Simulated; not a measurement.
# AlN: Mg on a Al site

Aim: put Mg on a Al site into a supercell of AlN, relax it, and see where its spin, its levels and any extra charge sit.

Program: an electronic-structure code. Level of theory: DFT PBE, scalar-relativistic, plane waves, PAW. These are calculated values, not measurements.

**1. The starting structure**

Symmetry: F-43m, No. 216, cubic system. The conventional cell has a = 4.368 Å, b = 4.368 Å, c = 4.368 Å, α = 90.00°, β = 90.00°, γ = 90.00°. Al (site symmetry -43m) has 4 N at 1.89 Å as nearest neighbours. N (site symmetry -43m) has 4 Al at 1.89 Å as nearest neighbours.

Structure file:

```
CELL_PARAMETERS angstrom
0.00000 6.55198 6.55198
6.55198 0.00000 6.55198
6.55198 6.55198 0.00000
ATOMIC_POSITIONS crystal
Al 0.00000 0.00000 0.00000
Al 0.00000 0.00000 0.33333
Al 0.00000 0.00000 0.66667
Al 0.00000 0.33333 0.00000
Al 0.00000 0.33333 0.33333
Al 0.00000 0.33333 0.66667
Al 0.00000 0.66667 0.00000
Al 0.00000 0.66667 0.33333
Al 0.00000 0.66667 0.66667
Al 0.33333 0.00000 0.00000
Al 0.33333 0.00000 0.33333
Al 0.33333 0.00000 0.66667
Al 0.33333 0.33333 0.00000
Al 0.33333 0.33333 0.33333
Al 0.33333 0.33333 0.66667
Al 0.33333 0.66667 0.00000
Al 0.33333 0.66667 0.33333
Al 0.33333 0.66667 0.66667
Al 0.66667 0.00000 0.00000
Al 0.66667 0.00000 0.33333
Al 0.66667 0.00000 0.66667
Al 0.66667 0.33333 0.00000
Al 0.66667 0.33333 0.33333
Al 0.66667 0.33333 0.66667
Al 0.66667 0.66667 0.00000
Al 0.66667 0.66667 0.33333
Al 0.66667 0.66667 0.66667
N 0.25000 0.25000 0.25000
N 0.25000 0.25000 0.58333
N 0.25000 0.25000 0.91667
N 0.25000 0.58333 0.25000
N 0.25000 0.58333 0.58333
N 0.25000 0.58333 0.91667
N 0.25000 0.91667 0.25000
N 0.25000 0.91667 0.58333
N 0.25000 0.91667 0.91667
N 0.58333 0.25000 0.25000
N 0.58333 0.25000 0.58333
N 0.58333 0.25000 0.91667
N 0.58333 0.58333 0.25000
N 0.58333 0.58333 0.58333
N 0.58333 0.58333 0.91667
N 0.58333 0.91667 0.25000
N 0.58333 0.91667 0.58333
N 0.58333 0.91667 0.91667
N 0.91667 0.25000 0.25000
N 0.91667 0.25000 0.58333
N 0.91667 0.25000 0.91667
N 0.91667 0.58333 0.25000
N 0.91667 0.58333 0.58333
N 0.91667 0.58333 0.91667
N 0.91667 0.91667 0.25000
N 0.91667 0.91667 0.58333
N 0.91667 0.91667 0.91667
```

The runs take a perfect supercell of 54 atoms; the defect goes to fractional position (0.000, 0.000, 0.000).

**2. The perfect supercell**

input.yaml

```yaml
crystal:
  lattice:
    - [0.0, 6.551981, 6.551981]
    - [6.551981, 0.0, 6.551981]
    - [6.551981, 6.551981, 0.0]
  atoms:
    - { symbol: Al, position: [0.0, 0.0, 0.0] }
    - { symbol: Al, position: [0.0, 0.0, 0.333333] }
    - { symbol: Al, position: [0.0, 0.0, 0.666667] }
    - { symbol: Al, position: [0.0, 0.333333, 0.0] }
    - { symbol: Al, position: [0.0, 0.333333, 0.333333] }
    - { symbol: Al, position: [0.0, 0.333333, 0.666667] }
    - { symbol: Al, position: [0.0, 0.666667, 0.0] }
    - { symbol: Al, position: [0.0, 0.666667, 0.333333] }
    - { symbol: Al, position: [0.0, 0.666667, 0.666667] }
    - { symbol: Al, position: [0.333333, 0.0, 0.0] }
    - { symbol: Al, position: [0.333333, 0.0, 0.333333] }
    - { symbol: Al, position: [0.333333, 0.0, 0.666667] }
    - { symbol: Al, position: [0.333333, 0.333333, 0.0] }
    - { symbol: Al, position: [0.333333, 0.333333, 0.333333] }
    - { symbol: Al, position: [0.333333, 0.333333, 0.666667] }
    - { symbol: Al, position: [0.333333, 0.666667, 0.0] }
    - { symbol: Al, position: [0.333333, 0.666667, 0.333333] }
    - { symbol: Al, position: [0.333333, 0.666667, 0.666667] }
    - { symbol: Al, position: [0.666667, 0.0, 0.0] }
    - { symbol: Al, position: [0.666667, 0.0, 0.333333] }
    - { symbol: Al, position: [0.666667, 0.0, 0.666667] }
    - { symbol: Al, position: [0.666667, 0.333333, 0.0] }
    - { symbol: Al, position: [0.666667, 0.333333, 0.333333] }
    - { symbol: Al, position: [0.666667, 0.333333, 0.666667] }
    - { symbol: Al, position: [0.666667, 0.666667, 0.0] }
    - { symbol: Al, position: [0.666667, 0.666667, 0.333333] }
    - { symbol: Al, position: [0.666667, 0.666667, 0.666667] }
    - { symbol: "N", position: [0.25, 0.25, 0.25] }
    - { symbol: "N", position: [0.25, 0.25, 0.583333] }
    - { symbol: "N", position: [0.25, 0.25, 0.916667] }
    - { symbol: "N", position: [0.25, 0.583333, 0.25] }
    - { symbol: "N", position: [0.25, 0.583333, 0.583333] }
    - { symbol: "N", position: [0.25, 0.583333, 0.916667] }
    - { symbol: "N", position: [0.25, 0.916667, 0.25] }
    - { symbol: "N", position: [0.25, 0.916667, 0.583333] }
    - { symbol: "N", position: [0.25, 0.916667, 0.916667] }
    - { symbol: "N", position: [0.583333, 0.25, 0.25] }
    - { symbol: "N", position: [0.583333, 0.25, 0.583333] }
    - { symbol: "N", position: [0.583333, 0.25, 0.916667] }
    - { symbol: "N", position: [0.583333, 0.583333, 0.25] }
    - { symbol: "N", position: [0.583333, 0.583333, 0.583333] }
    - { symbol: "N", position: [0.583333, 0.583333, 0.916667] }
    - { symbol: "N", position: [0.583333, 0.916667, 0.25] }
    - { symbol: "N", position: [0.583333, 0.916667, 0.583333] }
    - { symbol: "N", position: [0.583333, 0.916667, 0.916667] }
    - { symbol: "N", position: [0.916667, 0.25, 0.25] }
    - { symbol: "N", position: [0.916667, 0.25, 0.583333] }
    - { symbol: "N", position: [0.916667, 0.25, 0.916667] }
    - { symbol: "N", position: [0.916667, 0.583333, 0.25] }
    - { symbol: "N", position: [0.916667, 0.583333, 0.583333] }
    - { symbol: "N", position: [0.916667, 0.583333, 0.916667] }
    - { symbol: "N", position: [0.916667, 0.916667, 0.25] }
    - { symbol: "N", position: [0.916667, 0.916667, 0.583333] }
    - { symbol: "N", position: [0.916667, 0.916667, 0.916667] }
basis:
  ecutwfc: 420
  fft_grid_basis: typed
kpoints:
  mp_grid: { grid: [2, 2, 2] }
hamiltonian:
  xc: pbe
  pseudopotentials: { kind: paw }
scf:
  occupations: { method: gaussian, width: 0.05 }
output:
  forces: true
  stress: false
  eigenvalues: true
  bader: false
  write_density: true
  volumetric_format: npy
```

The run is started by

```console
dft run input.yaml --threads 4 --pin off --max-ram 10240MiB --backend cpu --events-out ev --progress --plain --runs-dir out
```

The log of the run, shortened:

```text
Warning: the atoms were moved onto the symmetric positions of the space group found under crystal.symmetry.tolerance 1.0e-5 (fractional; no operation is sought that the atoms, as they stand in a round, miss by more than twice it, and no atom is moved by as much as it), and the run uses [...]
Warning: RAYON_NUM_THREADS=4 ignored (pool sized by the plan → 4); use --threads N
[...]
Pseudopotentials: kind: paw
Pseudopotential: Al, paw, valence charge 3, recommended cutoff 420 eV (normal), Al.paw
Pseudopotential: N, paw, valence charge 5, recommended cutoff 420 eV (normal), N.paw
Functional definition: PBE
[...]
Crystal: 54 atoms, lattice volume = 562.533 Å³
Basis set: ecut = 420 eV, 10969 PW (Γ), exchange–correlation on 128×128×128 points (8 copies of the dense FFT grid, shifted against one another)
[...]
k-points: 3 of 8
[...]
SCF iter   1: F=—  HF=-24953.442006 eV  |F-HF|=—  |Δ(HF+E_count)|=         —  Δρ=7.39e-4  dr2=9.72e-4  ethr=1.77e-3  ⟨swp⟩=5.0  Hψ=1990  notcnv=0  defer=85
[...]
SCF iter   6: F=-24953.444190 eV  HF=-24953.444190 eV  |F-HF|=8.96e-9  |Δ(HF+E_count)|=   5.90e-8  Δρ=2.33e-6  dr2=1.89e-8  ethr=4.63e-11  ⟨swp⟩=7.7  Hψ=1372  notcnv=0
[...]
SCF converged after 6 iterations
Free energy (F): -24953.444190 eV
[...]
E sigma→0 (E₀):  -24953.444190 eV
Fermi energy:    8.634988 eV
[...]
--- Forces (eV/Å), atoms counted from 1 ---
  atom   1  Al    -0.00000000     0.00000000    -0.00000000
  atom   2  Al    -0.00000000     0.00000000    -0.00000000
  atom   3  Al    -0.00000000     0.00000000    -0.00000000
  atom   4  Al    -0.00000000     0.00000000    -0.00000000
  atom   5  Al    -0.00000000     0.00000000    -0.00000000
  atom   6  Al    -0.00000000     0.00000000    -0.00000000
  atom   7  Al    -0.00000000     0.00000000    -0.00000000
  atom   8  Al    -0.00000000     0.00000000     0.00000000
[...]
--- Band table (eV) ---
[...]
```

Run time: 3.7 s. Hardware: 4 threads of Intel Xeon Platinum 8259CL at 2.50GHz (Skylake/Cascade Lake), shared host; peak memory 1.6 GiB.

**3. Relaxing the defect cell**


input.yaml

```yaml
crystal:
  lattice:
    - [0.0, 6.551981, 6.551981]
    - [6.551981, 0.0, 6.551981]
    - [6.551981, 6.551981, 0.0]
  atoms:
    - { symbol: Mg, position: [0.008316745, -0.00065031, -0.0108744867], spin: 0.5 }
    - { symbol: Al, position: [0.0021834781, -0.0033278458, 0.339315358] }
    - { symbol: Al, position: [0.0052407736, -0.0055661, 0.6652613702] }
    - { symbol: Al, position: [-0.0023925885, 0.3383662894, 0.0027897511] }
    - { symbol: Al, position: [0.0, 0.333333, 0.333333] }
    - { symbol: Al, position: [0.0089475558, 0.3373433915, 0.6583628796] }
    - { symbol: Al, position: [0.0015163213, 0.6672130201, 0.0003194511] }
    - { symbol: Al, position: [-0.0030617964, 0.669618616, 0.330332568] }
    - { symbol: Al, position: [0.0, 0.666667, 0.666667] }
    - { symbol: Al, position: [0.3328070325, 0.0017133689, -0.0024598344] }
    - { symbol: Al, position: [0.333333, 0.0, 0.333333] }
    - { symbol: Al, position: [0.3349482995, -0.0008981687, 0.6715141998] }
    - { symbol: Al, position: [0.333333, 0.333333, 0.0] }
    - { symbol: Al, position: [0.333333, 0.333333, 0.333333] }
    - { symbol: Al, position: [0.333333, 0.333333, 0.666667] }
    - { symbol: Al, position: [0.3354173497, 0.6706680764, -0.0011380931] }
    - { symbol: Al, position: [0.333333, 0.666667, 0.333333] }
    - { symbol: Al, position: [0.333333, 0.666667, 0.666667] }
    - { symbol: Al, position: [0.6729922566, -0.0016001243, 0.0002588266] }
    - { symbol: Al, position: [0.6596263746, -0.0034807322, 0.3404332398] }
    - { symbol: Al, position: [0.666667, 0.0, 0.666667] }
    - { symbol: Al, position: [0.6653877701, 0.3308913782, 0.0065232624] }
    - { symbol: Al, position: [0.666667, 0.333333, 0.333333] }
    - { symbol: Al, position: [0.666667, 0.333333, 0.666667] }
    - { symbol: Al, position: [0.666667, 0.666667, 0.0] }
    - { symbol: Al, position: [0.666667, 0.666667, 0.333333] }
    - { symbol: Al, position: [0.666667, 0.666667, 0.666667] }
    - { symbol: "N", position: [0.25, 0.25, 0.25] }
    - { symbol: "N", position: [0.25, 0.25, 0.583333] }
    - { symbol: "N", position: [0.25, 0.25, 0.916667] }
    - { symbol: "N", position: [0.25, 0.583333, 0.25] }
    - { symbol: "N", position: [0.25, 0.583333, 0.583333] }
    - { symbol: "N", position: [0.25, 0.583333, 0.916667] }
    - { symbol: "N", position: [0.25, 0.916667, 0.25] }
    - { symbol: "N", position: [0.25, 0.916667, 0.583333] }
    - { symbol: "N", position: [0.2439315927, 0.9148059877, 0.9191011012], spin: 0.5 }
    - { symbol: "N", position: [0.583333, 0.25, 0.25] }
    - { symbol: "N", position: [0.583333, 0.25, 0.583333] }
    - { symbol: "N", position: [0.583333, 0.25, 0.916667] }
    - { symbol: "N", position: [0.583333, 0.583333, 0.25] }
    - { symbol: "N", position: [0.583333, 0.583333, 0.583333] }
    - { symbol: "N", position: [0.583333, 0.583333, 0.916667] }
    - { symbol: "N", position: [0.583333, 0.916667, 0.25] }
    - { symbol: "N", position: [0.583333, 0.916667, 0.583333] }
    - { symbol: "N", position: [0.583333, 0.916667, 0.916667] }
    - { symbol: "N", position: [0.916667, 0.25, 0.25] }
    - { symbol: "N", position: [0.916667, 0.25, 0.583333] }
    - { symbol: "N", position: [0.9197903368, 0.2514028441, 0.910095443], spin: 0.5 }
    - { symbol: "N", position: [0.916667, 0.583333, 0.25] }
    - { symbol: "N", position: [0.916667, 0.583333, 0.583333] }
    - { symbol: "N", position: [0.916667, 0.583333, 0.916667] }
    - { symbol: "N", position: [0.9174971115, 0.9202321305, 0.2485107261], spin: 0.5 }
    - { symbol: "N", position: [0.916667, 0.916667, 0.583333] }
    - { symbol: "N", position: [0.9204133098, 0.9127065621, 0.9121355335], spin: 0.5 }
magnetization:
  spin_polarized: true
basis:
  ecutwfc: 420
  fft_grid_basis: typed
kpoints:
  mp_grid: { grid: [2, 2, 2] }
hamiltonian:
  xc: pbe
  pseudopotentials: { kind: paw }
scf:
  occupations: { method: gaussian, width: 0.05 }
output:
  forces: true
  stress: false
  eigenvalues: false
  bader: false
  write_density: false
  volumetric_format: npy
  populations: true
relax:
  adjacent_minimum: "off"
  max_steps: 25
  f_tol: 0.05
```

The run is started by

```console
dft run input.yaml --threads 4 --pin off --max-ram 10240MiB --backend cpu --events-out ev --progress --plain --runs-dir out
```

The log of the run:

```text
settings of this run that can trade accuracy for cost: output.eigenvalues: false. Do not mix this run's numbers with those of runs without the same settings; the input reference describes each key
Warning: RAYON_NUM_THREADS=4 ignored (pool sized by the plan → 4); use --threads N
Engine: dft, x86_64-unknown-linux-gnu
[... 1 set-up line as earlier in the session ...]
Pseudopotential: Mg, paw, valence charge 10, recommended cutoff 420 eV (normal), Mg.paw
[... 3 set-up lines as earlier in the session ...]
  parameter kappa = 0.804
  parameter beta = 0.06672455060314922
  exchange = pbe_x(kappa = kappa, mu = beta*pi^2/3)
  correlation = pbe_c(beta = beta)
Crystal: 54 atoms, lattice volume = 562.533 Å³
Basis set: ecut = 420 eV, 10969 PW (Γ), exchange–correlation on 128×128×128 points (8 copies of the dense FFT grid, shifted against one another)
Bands: 167, of which v1, the nominal top of the filled ones, is band 112 counted from 1 (111 counted from 0)
Symmetry: 1 space group operations
Space group: P1 (ITA 1), of the structure as read, at distance tolerance 8.3e-5 Å
Magnetic group: BNS 1.1 (UNI 1), of the structure as read, at distance tolerance 8.3e-5 Å
k-points: 8
Non-local potential: Mg, projectors of the file, l = 0: 3, l = 1: 2, l = 2: 1
Non-local potential: Al, projectors of the file, l = 0: 2, l = 1: 2, l = 2: 1
Non-local potential: N, projectors of the file, l = 0: 2, l = 1: 2, l = 2: 1
PAW form: soft (Blöchl's): semilocal exchange-correlation on the pseudo side does not see the compensation charge
PAW one-centre angular grid: Mg, 110 points (default); XC on 64 Gauss nodes
PAW one-centre angular grid: Al, 110 points (default); XC on 64 Gauss nodes
PAW one-centre angular grid: N, 110 points (default); XC on 64 Gauss nodes
Initial density: superposition of atomic densities (chi_scale 0.1, normalization cell, long waves kept (reshape's long-wave potential 0.20 eV rms))
Starting moments: Σ|m| = 2.5 μB on 5 of 54 sites
Initial wavefunctions: pseudopotential atomic-orbital guess
Functional: x = pbe(κ = 0.804, μ = 0.2195149727645171), c = pbe(β = 0.06672455060314922)
SCF iter   1: F=—  HF=-26373.647867 eV  |F-HF|=—  |Δ(HF+E_count)|=         —  Δρ=7.34e-2 (↑6.62e-2 ↓7.34e-2)  dr2=1.34e2  dr2_m=9.14e-1  M=0.475 μB ∫|m|=0.756 μB  β_m=0.30  ethr=3.10e-3  ⟨swp⟩=6.2  Hψ=11652  notcnv=0  defer=336
preconditioner: auto → Kerker (q_TF=auto, 2.338 Å⁻¹)  [metal: Δε(μ)=0.002 eV  Ē_g=14.363 eV  σ=0.050 eV  W_gap=0.03  n_scr=112 (ndim 8)  ℏωp=23.0 eV  f_vac=0.000  D(μ)=22.94/eV (n_scr^D=180)]
spin=Collinear: Kerker preconditioning applied to the charge; magnetization (m = ρ↑ − ρ↓) channel mixes plain (no charge-response kernel on spin).
SCF iter   2: F=—  HF=-26347.531629 eV  |F-HF|=—  |Δ(HF+E_count)|=    2.61e1  Δρ=4.15e-2 (↑3.71e-2 ↓4.15e-2)  dr2=4.52e1  dr2_m=4.26e-1  M=0.687 μB ∫|m|=0.871 μB  β_m=0.30  ethr=3.10e-3  ⟨swp⟩=2.1  Hψ=4944  notcnv=0  defer=760
SCF iter   3: F=—  HF=-26335.866597 eV  |F-HF|=—  |Δ(HF+E_count)|=    1.17e1  Δρ=1.96e-2 (↑1.90e-2 ↓1.96e-2)  dr2=5.13e0  dr2_m=1.97e-1  M=0.886 μB ∫|m|=1.006 μB  β_m=0.30  ethr=3.10e-3  ⟨swp⟩=3.0  Hψ=3897  notcnv=0  defer=760
SCF iter   4: F=—  HF=-26335.032054 eV  |F-HF|=—  |Δ(HF+E_count)|=   8.35e-1  Δρ=5.68e-3 (↑5.40e-3 ↓5.68e-3)  dr2=4.95e-1  dr2_m=9.41e-2  M=0.969 μB ∫|m|=1.061 μB  β_m=0.30  ethr=2.30e-3  ⟨swp⟩=2.0  Hψ=3198  notcnv=0  defer=770
SCF iter   5: F=—  HF=-26335.050434 eV  |F-HF|=—  |Δ(HF+E_count)|=   1.84e-2  Δρ=3.89e-3 (↑3.88e-3 ↓3.89e-3)  dr2=1.86e-1  dr2_m=4.92e-2  M=0.987 μB ∫|m|=1.072 μB  β_m=0.30  ethr=2.22e-4  ⟨swp⟩=2.0  Hψ=2100  notcnv=0  defer=770
SCF iter   6: F=—  HF=-26335.042078 eV  |F-HF|=—  |Δ(HF+E_count)|=   8.36e-3  Δρ=2.63e-3 (↑2.20e-3 ↓2.63e-3)  dr2=4.42e-2  dr2_m=2.67e-2  M=0.995 μB ∫|m|=1.076 μB  β_m=0.30  ethr=8.35e-5  ⟨swp⟩=2.0  Hψ=3804  notcnv=0  defer=770
[... 129 lines left out ...]
    - { symbol: Al, position: [0.6671061166993562, 0.6666986793877017, 0.6665445317125158] }
    - { symbol: N, position: [0.25037720645983075, 0.2500454658071306, 0.24982082735682887] }
    - { symbol: N, position: [0.2505259485574208, 0.250061149079075, 0.5827578662316202] }
    - { symbol: N, position: [0.25055734721071604, 0.2500419772095374, 0.91671776010201] }
    - { symbol: N, position: [0.2505688391411231, 0.5829514297852099, 0.24986203182383304] }
    - { symbol: N, position: [0.2504195952358838, 0.5833106576281182, 0.5832034112220946] }
    - { symbol: N, position: [0.2505776991129906, 0.5828430858770177, 0.9167192148427408] }
    - { symbol: N, position: [0.2505719399845734, 0.9168474171774335, 0.24988713947094565] }
    - { symbol: N, position: [0.25055064632159607, 0.9168849671294088, 0.5827025577258647] }
    - { symbol: N, position: [0.26703009907117214, 0.9111054701410849, 0.9110069716026055] }
    - { symbol: N, position: [0.5834601762335132, 0.25003735016524, 0.24990137488770203] }
    - { symbol: N, position: [0.5838176941575417, 0.2499139659250435, 0.5832204792420832] }
    - { symbol: N, position: [0.5833699847850005, 0.250060636221602, 0.9166685320495691] }
    - { symbol: N, position: [0.5837949002191137, 0.5833226754280966, 0.2497960524718318] }
    - { symbol: N, position: [0.5837892575021488, 0.5833030277778941, 0.5832068275150506] }
    - { symbol: N, position: [0.583861536892525, 0.5836041967914433, 0.9163236223027875] }
    - { symbol: N, position: [0.58342439284397, 0.9168410338213022, 0.2499121641515436] }
    - { symbol: N, position: [0.5839330318900767, 0.9163887443330506, 0.5834581571593375] }
    - { symbol: N, position: [0.5839892120970499, 0.9164087069341554, 0.9162871503661663] }
    - { symbol: N, position: [0.9173547457203624, 0.2500195640749738, 0.24986602586996742] }
    - { symbol: N, position: [0.9173893824183053, 0.2500671346790302, 0.5827152668349534] }
    - { symbol: N, position: [0.9111943566217975, 0.26741840425346797, 0.9107357973578151] }
    - { symbol: N, position: [0.917349915515713, 0.5829994131978007, 0.24986947713856789] }
    - { symbol: N, position: [0.9168976275385036, 0.5835731001368839, 0.5833442320320055] }
    - { symbol: N, position: [0.9168592233453638, 0.5836335555759677, 0.9162524033389045] }
    - { symbol: N, position: [0.9113273240241849, 0.9110255954408236, 0.26689074899801746] }
    - { symbol: N, position: [0.9169360308341306, 0.9163888309300618, 0.5834081386176987] }
    - { symbol: N, position: [0.9112891048169666, 0.9110817568529707, 0.9108559714493437] }
--- Löwdin populations: 54 sites ---
  site symbol       q [e]    m [muB]
     0     Mg      8.3908    -0.0070
     1     Al      1.9459    -0.0059
     2     Al      1.9461    -0.0058
     3     Al      1.9461    -0.0061
     4     Al      1.9256    -0.0007
     5     Al      1.9462    -0.0061
     6     Al      1.9463    -0.0058
     7     Al      1.9463    -0.0059
     8     Al      1.9163    -0.0037
     9     Al      1.9458    -0.0055
    10     Al      1.9252    -0.0006
    11     Al      1.9460    -0.0055
    12     Al      1.9252    -0.0006
    13     Al      1.9254    -0.0006
    14     Al      1.9228    -0.0003
    15     Al      1.9461    -0.0055
    16     Al      1.9228    -0.0003
    17     Al      1.9227    -0.0003
    18     Al      1.9454    -0.0057
    19     Al      1.9455    -0.0058
    20     Al      1.9161    -0.0035
    21     Al      1.9456    -0.0061
    22     Al      1.9227    -0.0003
    23     Al      1.9225    -0.0003
    24     Al      1.9161    -0.0036
    25     Al      1.9226    -0.0003
    26     Al      1.9161    -0.0036
    27      N      6.0160     0.0010
    28      N      6.0173     0.0038
    29      N      6.0172     0.0038
    30      N      6.0171     0.0038
    31      N      6.0142     0.0017
    32      N      6.0173     0.0037
    33      N      6.0172     0.0037
    34      N      6.0173     0.0037
    35      N      6.0962     0.1655
    36      N      6.0172     0.0039
    37      N      6.0139     0.0020
    38      N      6.0172     0.0039
    39      N      6.0141     0.0019
    40      N      6.0141     0.0019
    41      N      6.0049     0.0534
    42      N      6.0174     0.0038
    43      N      6.0058     0.0515
    44      N      6.0059     0.0511
    45      N      6.0168     0.0040
    46      N      6.0168     0.0040
    47      N      6.0857     0.1860
    48      N      6.0171     0.0039
    49      N      6.0036     0.0565
    50      N      6.0039     0.0556
    51      N      6.0892     0.1791
    52      N      6.0046     0.0541
    53      N      6.0912     0.1756
  spilling = 0.007562 (of n_electrons = 223.000000)
settings of this run that can trade accuracy for cost: output.eigenvalues: false. Do not mix this run's numbers with those of runs without the same settings; the input reference describes each key
```

It took 2.2 min on 4 threads of Intel Xeon Platinum 8259CL at 2.50GHz (Skylake/Cascade Lake), shared host; peak memory 2.9 GiB.

```tsv
step	energy from step 1 (eV)	largest force component (eV/Å)
1	0.000	3.355
2	-0.831	1.751
3	-1.199	0.172
4	-1.206	0.042
```

[end of part 1 of 3]
